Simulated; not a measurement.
# GaAsH (doublet): PBE, r2SCAN, PBE0, B3LYP, wB97M-V, B2PLYP, RPA-PBE over vertical spin and charge gaps, cc-pVTZ, part 2 of 3

Gaussian basis; cc-pVTZ, all electrons in the functionals, frozen cores in the correlation of double hybrids and RPA. Earlier steps stand in the parts before.

### 15 B3LYP, charge 0, quartet

Contents of in.yaml:

```yaml
crystal:
  periodic: [false, false, false]
  atoms:
    - {symbol: Ga, position_ang: [0.000000, -0.483232, 1.643709]}
    - {symbol: As, position_ang: [0.000000, -0.521737, -0.911101]}
    - {symbol: H, position_ang: [0.000000, 1.004969, -0.732608]}
basis:
  gaussian: {orbitals: cc-pVTZ}
magnetization: {spin_polarized: true, initial_magnetization: 3}
hamiltonian: {xc: {name: B3LYP}}
```

Command:

```
$ dft run in.yaml --threads 1 --pin off --events-out ev --progress --plain --max-ram 3968MiB --backend cpu
```

The log of the run (excerpt; [...] marks lines left out):

```text
Functional definition: B3LYP
  name "B3LYP"
  cite "Stephens, Devlin, Chabalowski & Frisch, J. Phys. Chem. 98, 11623 (1994) doi:10.1021/j100096a001"
  cite "Becke, Phys. Rev. A 38, 3098 (1988) doi:10.1103/PhysRevA.38.3098"
  cite "Lee, Yang & Parr, Phys. Rev. B 37, 785 (1988) doi:10.1103/PhysRevB.37.785"
  cite "Vosko, Wilk & Nusair, Can. J. Phys. 58, 1200 (1980) doi:10.1139/p80-159"
[...]
653 factors; integrals over basis functions are off by at most 1.1e-3 eV
[...]
mean field -113237.66966579 eV, -4161.4076049683 hartree, gradient 3.9e-6 eV, S^2 3.756955; 4 other end points of the search recorded, 0 dependent functions left out
reference -113237.66985907 eV, -4161.4076120716 hartree; 34, 31 occupied and 66, 69 virtual orbitals, 653 factors
Total energy: -113237.66985907 eV, -4161.4076120716 hartree
```

Wall time 12 s (1 thread of AMD EPYC 7R13, shared host); peak memory 0.3 GiB.

From the report: ⟨S²⟩ of the determinant 3.757 (pure quartet: 3.75).

From charge 0, doublet: +46.1 kcal/mol.

### 16 B3LYP, charge 1, singlet

in.yaml: that of step 15 with these lines changed.

```diff
@@ -8,3 +8,4 @@
   gaussian: {orbitals: cc-pVTZ}
-magnetization: {spin_polarized: true, initial_magnetization: 3}
+total_charge: 1
+magnetization: {spin_polarized: true, initial_magnetization: 0}
 hamiltonian: {xc: {name: B3LYP}}
```

Same command.

The log of the run (excerpt; [...] marks lines left out):

```text
Functional definition: B3LYP
  name "B3LYP"
  cite "Stephens, Devlin, Chabalowski & Frisch, J. Phys. Chem. 98, 11623 (1994) doi:10.1021/j100096a001"
  cite "Becke, Phys. Rev. A 38, 3098 (1988) doi:10.1103/PhysRevA.38.3098"
  cite "Lee, Yang & Parr, Phys. Rev. B 37, 785 (1988) doi:10.1103/PhysRevB.37.785"
  cite "Vosko, Wilk & Nusair, Can. J. Phys. 58, 1200 (1980) doi:10.1139/p80-159"
[...]
652 factors; integrals over basis functions are off by at most 1.1e-3 eV
[...]
mean field -113231.91571968 eV, -4161.1961513490 hartree, gradient 2.8e-6 eV, S^2 1.010035; 5 other end points of the search recorded, 0 dependent functions left out
reference -113231.91592420 eV, -4161.1961588651 hartree; 32, 32 occupied and 68, 68 virtual orbitals, 652 factors
Total energy: -113231.91592420 eV, -4161.1961588651 hartree
```

It took 17 s on 1 thread of AMD EPYC 7R13, shared host; peak memory 0.3 GiB.

From the report: ⟨S²⟩ of the determinant 1.010 (pure singlet: 0.00). The determinant of B3LYP (⟨S²⟩ 1.01) is far from a pure spin state, so its energy mixes those of several spin states; that is harmless only where they are near-degenerate.

From charge 0, doublet: +178.8 kcal/mol.

### 17 B3LYP, charge 1, triplet

in.yaml: that of step 16 with these lines changed.

```diff
@@ -9,3 +9,3 @@
 total_charge: 1
-magnetization: {spin_polarized: true, initial_magnetization: 0}
+magnetization: {spin_polarized: true, initial_magnetization: 2}
 hamiltonian: {xc: {name: B3LYP}}
```

Launched as before.

The log of the run (excerpt; [...] marks lines left out):

```text
Functional definition: B3LYP
  name "B3LYP"
  cite "Stephens, Devlin, Chabalowski & Frisch, J. Phys. Chem. 98, 11623 (1994) doi:10.1021/j100096a001"
  cite "Becke, Phys. Rev. A 38, 3098 (1988) doi:10.1103/PhysRevA.38.3098"
  cite "Lee, Yang & Parr, Phys. Rev. B 37, 785 (1988) doi:10.1103/PhysRevB.37.785"
  cite "Vosko, Wilk & Nusair, Can. J. Phys. 58, 1200 (1980) doi:10.1139/p80-159"
[...]
652 factors; integrals over basis functions are off by at most 1.1e-3 eV
[...]
mean field -113232.11036850 eV, -4161.2033045613 hartree, gradient 7.8e-5 eV, S^2 2.007583; 0 other end points of the search recorded, 0 dependent functions left out
reference -113232.11057396 eV, -4161.2033121119 hartree; 33, 31 occupied and 67, 69 virtual orbitals, 652 factors
Total energy: -113232.11057396 eV, -4161.2033121119 hartree
```

It took 3.8 s on 1 thread of AMD EPYC 7R13, shared host; peak memory 0.26 GiB.

From the report: ⟨S²⟩ of the determinant 2.008 (pure triplet: 2.00).

From charge 0, doublet: +174.3 kcal/mol.

### 18 wB97M-V, charge 0, doublet

in.yaml: that of step 17 with these lines changed.

```diff
@@ -8,4 +8,4 @@
   gaussian: {orbitals: cc-pVTZ}
-total_charge: 1
-magnetization: {spin_polarized: true, initial_magnetization: 2}
-hamiltonian: {xc: {name: B3LYP}}
+magnetization: {spin_polarized: true, initial_magnetization: 1}
+hamiltonian: {xc: {name: wB97M-V}}
+output: {orbitals: {seedname: orbitals}}
```

Launched as before.

The log of the run (excerpt; [...] marks lines left out):

```text
Functional definition: wB97M-V
  name "wB97M-V"
  cite "Mardirossian & Head-Gordon, J. Chem. Phys. 144, 214110 (2016) doi:10.1063/1.4952647"
  cite "Becke, J. Chem. Phys. 107, 8554 (1997) doi:10.1063/1.475007"
  cite "Vydrov & Van Voorhis, J. Chem. Phys. 133, 244103 (2010) doi:10.1063/1.3521275"
  # Of w^i u^j: cxij and so on, Table III.
[...]
  gx(w, u) = 1 - cx + cx01*u + cx10*w
[...]
653 factors; integrals over basis functions are off by at most 1.1e-3 eV
163 factors; integrals over basis functions are off by at most 3.1e-5 eV
[...]
mean field -113230.75605878 eV, -4161.1535345972 hartree, gradient 2.9e-6 eV, S^2 0.753052; 2 other end points of the search recorded, 0 dependent functions left out
reference -113230.75609413 eV, -4161.1535358961 hartree; 33, 32 occupied and 67, 68 virtual orbitals, 653 factors
Total energy: -113230.75609413 eV, -4161.1535358961 hartree
```

Wall time 43 s (1 thread of AMD EPYC 7R13, shared host); peak memory 0.45 GiB.

From the report: ⟨S²⟩ of the determinant 0.753 (pure doublet: 0.75).

### 19 wB97M-V, charge 0, quartet

in.yaml: that of step 18 with these lines changed.

```diff
@@ -8,4 +8,4 @@
   gaussian: {orbitals: cc-pVTZ}
-magnetization: {spin_polarized: true, initial_magnetization: 1}
+magnetization: {spin_polarized: true, initial_magnetization: 3}
 hamiltonian: {xc: {name: wB97M-V}}
-output: {orbitals: {seedname: orbitals}}
+output: {forces: true, orbitals: {seedname: orbitals}}
```

The command is unchanged.

The log of the run:

```text
Functional definition: wB97M-V
  name "wB97M-V"
  cite "Mardirossian & Head-Gordon, J. Chem. Phys. 144, 214110 (2016) doi:10.1063/1.4952647"
  cite "Becke, J. Chem. Phys. 107, 8554 (1997) doi:10.1063/1.475007"
  cite "Vydrov & Van Voorhis, J. Chem. Phys. 133, 244103 (2010) doi:10.1063/1.3521275"
  # Of w^i u^j: cxij and so on, Table III.
  parameter omega = 0.3/bohr
  parameter cx = 0.15
  parameter cx01 = 1.007
  parameter cx10 = 0.259
  parameter css00 = 0.443
  parameter css04 = -1.437
  parameter css10 = -4.535
  parameter css20 = -3.390
  parameter css43 = 4.278
  parameter cos00 = 1.000
  parameter cos10 = 1.358
  parameter cos20 = 2.924
  parameter cos21 = -8.812
  parameter cos60 = -1.390
  parameter cos61 = 9.142
  parameter b = 6.0
  parameter c = 0.01
  gx(w, u) = 1 - cx + cx01*u + cx10*w
  gss(w, u) = css00 + css04*u^4 + css10*w + css20*w^2 + css43*w^4*u^3
  gos(w, u) = cos00 + cos10*w + (cos20 + cos21*u)*w^2 + (cos60 + cos61*u)*w^6
  exchange = spin_sum(e_x_unif_sr(omega)*gx(b97_w, b97_u_x)) + cx*exact_x_sr(omega) + exact_x_lr(omega)
  correlation = spin_sum(e_c_pw_mod_same_spin*gss(b97_w, b97_u_same))
      + integral(e_c_pw_mod_opposite_spin*gos(b97_w_opposite, b97_u_opposite)) + vv10(b, c)
653 factors; integrals over basis functions are off by at most 1.1e-3 eV
163 factors; integrals over basis functions are off by at most 3.1e-5 eV
mean field evaluation 1: about -113228.3891 eV, gradient 8.4e0 eV
mean field evaluation 2: about -113228.6686 eV, gradient 5.5e0 eV
mean field evaluation 4: about -113228.7707 eV, gradient 3.8e-1 eV
mean field evaluation 8: about -113228.7837 eV, gradient 9.4e-2 eV
mean field evaluation 16: about -113228.7842 eV, gradient 3.3e-4 eV
mean field evaluation 32: about -113228.7472 eV, gradient 2.4e-1 eV
mean field -113228.78423769 eV, -4161.0810715085 hartree, gradient 1.0e-7 eV, S^2 3.763739; 1 other end points of the search recorded, 0 dependent functions left out
the calculation of the forces begins
reference -113228.78427158 eV, -4161.0810727539 hartree; 34, 31 occupied and 66, 69 virtual orbitals, 653 factors
Total energy: -113228.78427158 eV, -4161.0810727539 hartree
Atom 0 at     0.000000    -0.483232     1.643709 Å, force    -0.000000    -0.229631     0.435597 eV/Å
Atom 1 at     0.000000    -0.521737    -0.911101 Å, force    -0.000000     0.469396    -0.012312 eV/Å
Atom 2 at     0.000000     1.004969    -0.732608 Å, force     0.000000    -0.239765    -0.423285 eV/Å
Dipole moment:     0.000000     0.072972    -0.210013 e Å
```

It took 35 s on 1 thread of AMD EPYC 7R13, shared host; peak memory 0.44 GiB.

From the report: ⟨S²⟩ of the determinant 3.764 (pure quartet: 3.75).

From charge 0, doublet: +45.5 kcal/mol.

### 20 wB97M-V, charge 1, singlet

in.yaml: that of step 19 with these lines changed.

```diff
@@ -8,4 +8,5 @@
   gaussian: {orbitals: cc-pVTZ}
-magnetization: {spin_polarized: true, initial_magnetization: 3}
+total_charge: 1
+magnetization: {spin_polarized: true, initial_magnetization: 0}
 hamiltonian: {xc: {name: wB97M-V}}
-output: {forces: true, orbitals: {seedname: orbitals}}
+output: {orbitals: {seedname: orbitals}}
```

Launched as before.

The log of the run (excerpt; [...] marks lines left out):

```text
Functional definition: wB97M-V
  name "wB97M-V"
  cite "Mardirossian & Head-Gordon, J. Chem. Phys. 144, 214110 (2016) doi:10.1063/1.4952647"
  cite "Becke, J. Chem. Phys. 107, 8554 (1997) doi:10.1063/1.475007"
  cite "Vydrov & Van Voorhis, J. Chem. Phys. 133, 244103 (2010) doi:10.1063/1.3521275"
  # Of w^i u^j: cxij and so on, Table III.
[...]
  gx(w, u) = 1 - cx + cx01*u + cx10*w
[...]
652 factors; integrals over basis functions are off by at most 1.1e-3 eV
163 factors; integrals over basis functions are off by at most 3.1e-5 eV
[...]
mean field -113223.06022633 eV, -4160.8707179712 hartree, gradient 1.5e-6 eV, S^2 1.016108; 5 other end points of the search recorded, 0 dependent functions left out
reference -113223.06026626 eV, -4160.8707194383 hartree; 32, 32 occupied and 68, 68 virtual orbitals, 652 factors
Total energy: -113223.06026626 eV, -4160.8707194383 hartree
```

Wall time 60 s (1 thread of AMD EPYC 7R13, shared host); peak memory 0.43 GiB.

From the report: ⟨S²⟩ of the determinant 1.016 (pure singlet: 0.00). The determinant of wB97M-V (⟨S²⟩ 1.02) is far from a pure spin state, so its energy mixes those of several spin states; that is harmless only where they are near-degenerate.

From charge 0, doublet: +177.5 kcal/mol.

### 21 wB97M-V, charge 1, triplet

in.yaml: that of step 20 with these lines changed.

```diff
@@ -9,4 +9,4 @@
 total_charge: 1
-magnetization: {spin_polarized: true, initial_magnetization: 0}
+magnetization: {spin_polarized: true, initial_magnetization: 2}
 hamiltonian: {xc: {name: wB97M-V}}
-output: {orbitals: {seedname: orbitals}}
+output: {forces: true, orbitals: {seedname: orbitals}}
```

The command is unchanged.

The log of the run:

```text
Functional definition: wB97M-V
  name "wB97M-V"
  cite "Mardirossian & Head-Gordon, J. Chem. Phys. 144, 214110 (2016) doi:10.1063/1.4952647"
  cite "Becke, J. Chem. Phys. 107, 8554 (1997) doi:10.1063/1.475007"
  cite "Vydrov & Van Voorhis, J. Chem. Phys. 133, 244103 (2010) doi:10.1063/1.3521275"
  # Of w^i u^j: cxij and so on, Table III.
  parameter omega = 0.3/bohr
  parameter cx = 0.15
  parameter cx01 = 1.007
  parameter cx10 = 0.259
  parameter css00 = 0.443
  parameter css04 = -1.437
  parameter css10 = -4.535
  parameter css20 = -3.390
  parameter css43 = 4.278
  parameter cos00 = 1.000
  parameter cos10 = 1.358
  parameter cos20 = 2.924
  parameter cos21 = -8.812
  parameter cos60 = -1.390
  parameter cos61 = 9.142
  parameter b = 6.0
  parameter c = 0.01
  gx(w, u) = 1 - cx + cx01*u + cx10*w
  gss(w, u) = css00 + css04*u^4 + css10*w + css20*w^2 + css43*w^4*u^3
  gos(w, u) = cos00 + cos10*w + (cos20 + cos21*u)*w^2 + (cos60 + cos61*u)*w^6
  exchange = spin_sum(e_x_unif_sr(omega)*gx(b97_w, b97_u_x)) + cx*exact_x_sr(omega) + exact_x_lr(omega)
  correlation = spin_sum(e_c_pw_mod_same_spin*gss(b97_w, b97_u_same))
      + integral(e_c_pw_mod_opposite_spin*gos(b97_w_opposite, b97_u_opposite)) + vv10(b, c)
652 factors; integrals over basis functions are off by at most 1.1e-3 eV
163 factors; integrals over basis functions are off by at most 3.1e-5 eV
mean field evaluation 1: about -113221.6094 eV, gradient 1.4e1 eV
mean field evaluation 2: about -113222.7854 eV, gradient 1.1e1 eV
mean field evaluation 4: about -113223.2815 eV, gradient 5.1e-1 eV
mean field evaluation 8: about -113223.2945 eV, gradient 8.0e-2 eV
mean field evaluation 16: about -113223.2946 eV, gradient 6.3e-4 eV
mean field -113223.29462606 eV, -4160.8793320023 hartree, gradient 4.3e-5 eV, S^2 2.013811; 0 other end points of the search recorded, 0 dependent functions left out
the calculation of the forces begins
reference -113223.29466587 eV, -4160.8793334650 hartree; 33, 31 occupied and 67, 69 virtual orbitals, 652 factors
Total energy: -113223.29466587 eV, -4160.8793334650 hartree
Atom 0 at     0.000000    -0.483232     1.643709 Å, force    -0.000000     0.007838     0.477223 eV/Å
Atom 1 at     0.000000    -0.521737    -0.911101 Å, force    -0.000000     0.145171    -0.460415 eV/Å
Atom 2 at     0.000000     1.004969    -0.732608 Å, force     0.000000    -0.153008    -0.016808 eV/Å
Dipole moment:     0.000000     0.056422     0.456093 e Å
```

Wall time 16 s (1 thread of AMD EPYC 7R13, shared host); peak memory 0.39 GiB.

From the report: ⟨S²⟩ of the determinant 2.014 (pure triplet: 2.00).

From charge 0, doublet: +172.1 kcal/mol.

### 22 B2PLYP, charge 0, doublet

Contents of in.yaml:

```yaml
crystal:
  periodic: [false, false, false]
  atoms:
    - {symbol: Ga, position_ang: [0.000000, -0.483232, 1.643709]}
    - {symbol: As, position_ang: [0.000000, -0.521737, -0.911101]}
    - {symbol: H, position_ang: [0.000000, 1.004969, -0.732608]}
basis:
  gaussian: {orbitals: cc-pVTZ}
magnetization: {spin_polarized: true, initial_magnetization: 1}
hamiltonian: {xc: {name: B2PLYP}}
correlation: {electrons: outside_noble_gas}
```

Same command.

The log of the run (excerpt; [...] marks lines left out):

```text
Functional definition: B2PLYP
  name "B2PLYP"
  cite "Grimme, J. Chem. Phys. 124, 034108 (2006) doi:10.1063/1.2148954"
  cite "Becke, Phys. Rev. A 38, 3098 (1988) doi:10.1103/PhysRevA.38.3098"
  cite "Lee, Yang & Parr, Phys. Rev. B 37, 785 (1988) doi:10.1103/PhysRevB.37.785"
[...]
653 factors; integrals over basis functions are off by at most 1.1e-3 eV
[...]
mean field -113212.99624767 eV, -4160.5008735769 hartree, gradient 2.0e-6 eV, S^2 0.755812; 9 other end points of the search recorded, 0 dependent functions left out
28 core orbitals not correlated: weight in the atoms' cores, before any rotation towards them, 0.998 or more for the frozen orbitals, at most 0.001 for the correlated occupied ones
reference -113212.99636872 eV, -4160.5008780253 hartree; 5, 4 occupied and 67, 68 virtual orbitals, 653 factors
second order -5.67709560 eV of doubles, -0.00000000 eV of singles
Total energy: -113214.52918453 eV, -4160.5572079675 hartree
```

Run time: 25 s. Hardware: 1 thread of AMD EPYC 7R13, shared host; peak memory 0.35 GiB.

From the report: ⟨S²⟩ of the determinant 0.756 (pure doublet: 0.75).

### 23 B2PLYP, charge 0, quartet

in.yaml: that of step 22 with these lines changed.

```diff
@@ -8,3 +8,3 @@
   gaussian: {orbitals: cc-pVTZ}
-magnetization: {spin_polarized: true, initial_magnetization: 1}
+magnetization: {spin_polarized: true, initial_magnetization: 3}
 hamiltonian: {xc: {name: B2PLYP}}
```

The command is unchanged.

The log of the run (excerpt; [...] marks lines left out):

```text
Functional definition: B2PLYP
  name "B2PLYP"
  cite "Grimme, J. Chem. Phys. 124, 034108 (2006) doi:10.1063/1.2148954"
  cite "Becke, Phys. Rev. A 38, 3098 (1988) doi:10.1103/PhysRevA.38.3098"
  cite "Lee, Yang & Parr, Phys. Rev. B 37, 785 (1988) doi:10.1103/PhysRevB.37.785"
[...]
653 factors; integrals over basis functions are off by at most 1.1e-3 eV
[...]
mean field -113211.21017117 eV, -4160.4352364763 hartree, gradient 2.3e-7 eV, S^2 3.768775; 2 other end points of the search recorded, 0 dependent functions left out
28 core orbitals not correlated: weight in the atoms' cores, before any rotation towards them, 0.998 or more for the frozen orbitals, at most 0.002 for the correlated occupied ones
reference -113211.21029332 eV, -4160.4352409649 hartree; 6, 3 occupied and 66, 69 virtual orbitals, 653 factors
second order -5.07834862 eV of doubles, -0.00000000 eV of singles
Total energy: -113212.58144744 eV, -4160.4856299497 hartree
```

Run time: 14 s. Hardware: 1 thread of AMD EPYC 7R13, shared host; peak memory 0.3 GiB.

From the report: ⟨S²⟩ of the determinant 3.769 (pure quartet: 3.75).

From charge 0, doublet: +44.9 kcal/mol.

### 24 B2PLYP, charge 1, singlet

in.yaml: that of step 23 with these lines changed.

```diff
@@ -8,3 +8,4 @@
   gaussian: {orbitals: cc-pVTZ}
-magnetization: {spin_polarized: true, initial_magnetization: 3}
+total_charge: 1
+magnetization: {spin_polarized: true, initial_magnetization: 0}
 hamiltonian: {xc: {name: B2PLYP}}
```

The command is unchanged.

The log of the run (excerpt; [...] marks lines left out):

```text
Functional definition: B2PLYP
  name "B2PLYP"
  cite "Grimme, J. Chem. Phys. 124, 034108 (2006) doi:10.1063/1.2148954"
  cite "Becke, Phys. Rev. A 38, 3098 (1988) doi:10.1103/PhysRevA.38.3098"
  cite "Lee, Yang & Parr, Phys. Rev. B 37, 785 (1988) doi:10.1103/PhysRevB.37.785"
[...]
652 factors; integrals over basis functions are off by at most 1.1e-3 eV
[...]
mean field -113205.63078327 eV, -4160.2301977525 hartree, gradient 1.5e-6 eV, S^2 1.026499; 8 other end points of the search recorded, 0 dependent functions left out
28 core orbitals not correlated: weight in the atoms' cores, before any rotation towards them, 0.998 or more for the frozen orbitals, at most 0.001 for the correlated occupied ones
reference -113205.63091186 eV, -4160.2302024782 hartree; 4, 4 occupied and 68, 68 virtual orbitals, 652 factors
second order -4.61362102 eV of doubles, -0.00000000 eV of singles
Total energy: -113206.87658953 eV, -4160.2759802884 hartree
```

Wall time 26 s (1 thread of AMD EPYC 7R13, shared host); peak memory 0.35 GiB.

From the report: ⟨S²⟩ of the determinant 1.026 (pure singlet: 0.00). The determinant of B2PLYP (⟨S²⟩ 1.03) is far from a pure spin state, so its energy mixes those of several spin states; that is harmless only where they are near-degenerate.

From charge 0, doublet: +176.5 kcal/mol.

### 25 B2PLYP, charge 1, triplet

in.yaml: that of step 24 with these lines changed.

```diff
@@ -9,3 +9,3 @@
 total_charge: 1
-magnetization: {spin_polarized: true, initial_magnetization: 0}
+magnetization: {spin_polarized: true, initial_magnetization: 2}
 hamiltonian: {xc: {name: B2PLYP}}
```

Same command.

The log of the run (excerpt; [...] marks lines left out):

```text
Functional definition: B2PLYP
  name "B2PLYP"
  cite "Grimme, J. Chem. Phys. 124, 034108 (2006) doi:10.1063/1.2148954"
  cite "Becke, Phys. Rev. A 38, 3098 (1988) doi:10.1103/PhysRevA.38.3098"
  cite "Lee, Yang & Parr, Phys. Rev. B 37, 785 (1988) doi:10.1103/PhysRevB.37.785"
[...]
652 factors; integrals over basis functions are off by at most 1.1e-3 eV
[...]
mean field -113205.84896359 eV, -4160.2382157313 hartree, gradient 9.6e-6 eV, S^2 2.020188; 0 other end points of the search recorded, 0 dependent functions left out
28 core orbitals not correlated: weight in the atoms' cores, before any rotation towards them, 0.998 or more for the frozen orbitals, at most 0.002 for the correlated occupied ones
reference -113205.84909246 eV, -4160.2382204675 hartree; 5, 3 occupied and 67, 69 virtual orbitals, 652 factors
second order -4.66217556 eV of doubles, -0.00000000 eV of singles
Total energy: -113207.10787986 eV, -4160.2844800512 hartree
```

Run time: 5 s. Hardware: 1 thread of AMD EPYC 7R13, shared host; peak memory 0.26 GiB.

From the report: ⟨S²⟩ of the determinant 2.020 (pure triplet: 2.00).

From charge 0, doublet: +171.1 kcal/mol.

### 26 RPA-PBE, charge 0, doublet

Contents of in.yaml:

```yaml
crystal:
  periodic: [false, false, false]
  atoms:
    - {symbol: Ga, position_ang: [0.000000, -0.483232, 1.643709]}
    - {symbol: As, position_ang: [0.000000, -0.521737, -0.911101]}
    - {symbol: H, position_ang: [0.000000, 1.004969, -0.732608]}
basis:
  gaussian: {orbitals: cc-pVTZ}
magnetization: {spin_polarized: true, initial_magnetization: 1}
hamiltonian: {xc: {name: PBE}}
correlation: {method: rpa, electrons: outside_noble_gas}
```

Launched as before.

The log of the run (excerpt; [...] marks lines left out):

```text
Functional definition: PBE
  name "PBE"
  cite "Perdew, Burke & Ernzerhof, Phys. Rev. Lett. 77, 3865 (1996) doi:10.1103/PhysRevLett.77.3865"
  parent pbe
[...]
653 factors; integrals over basis functions are off by at most 1.1e-3 eV
[...]
mean field -113219.90436270 eV, -4160.7547421216 hartree, gradient 4.7e-6 eV, S^2 0.753295; 6 other end points of the search recorded, 0 dependent functions left out
28 core orbitals not correlated: weight in the atoms' cores, before any rotation towards them, 0.996 or more for the frozen orbitals, at most 0.003 for the correlated occupied ones
reference -113146.75893728 eV, -4158.0666973172 hartree; 5, 4 occupied and 67, 68 virtual orbitals, 653 factors
Total energy: -113155.86959110 eV, -4158.4015076696 hartree
```

Wall time 14 s (1 thread of AMD EPYC 7R13, shared host).

From the report: ⟨S²⟩ of the determinant 0.753 (pure doublet: 0.75).

[end of part 2 of 3]
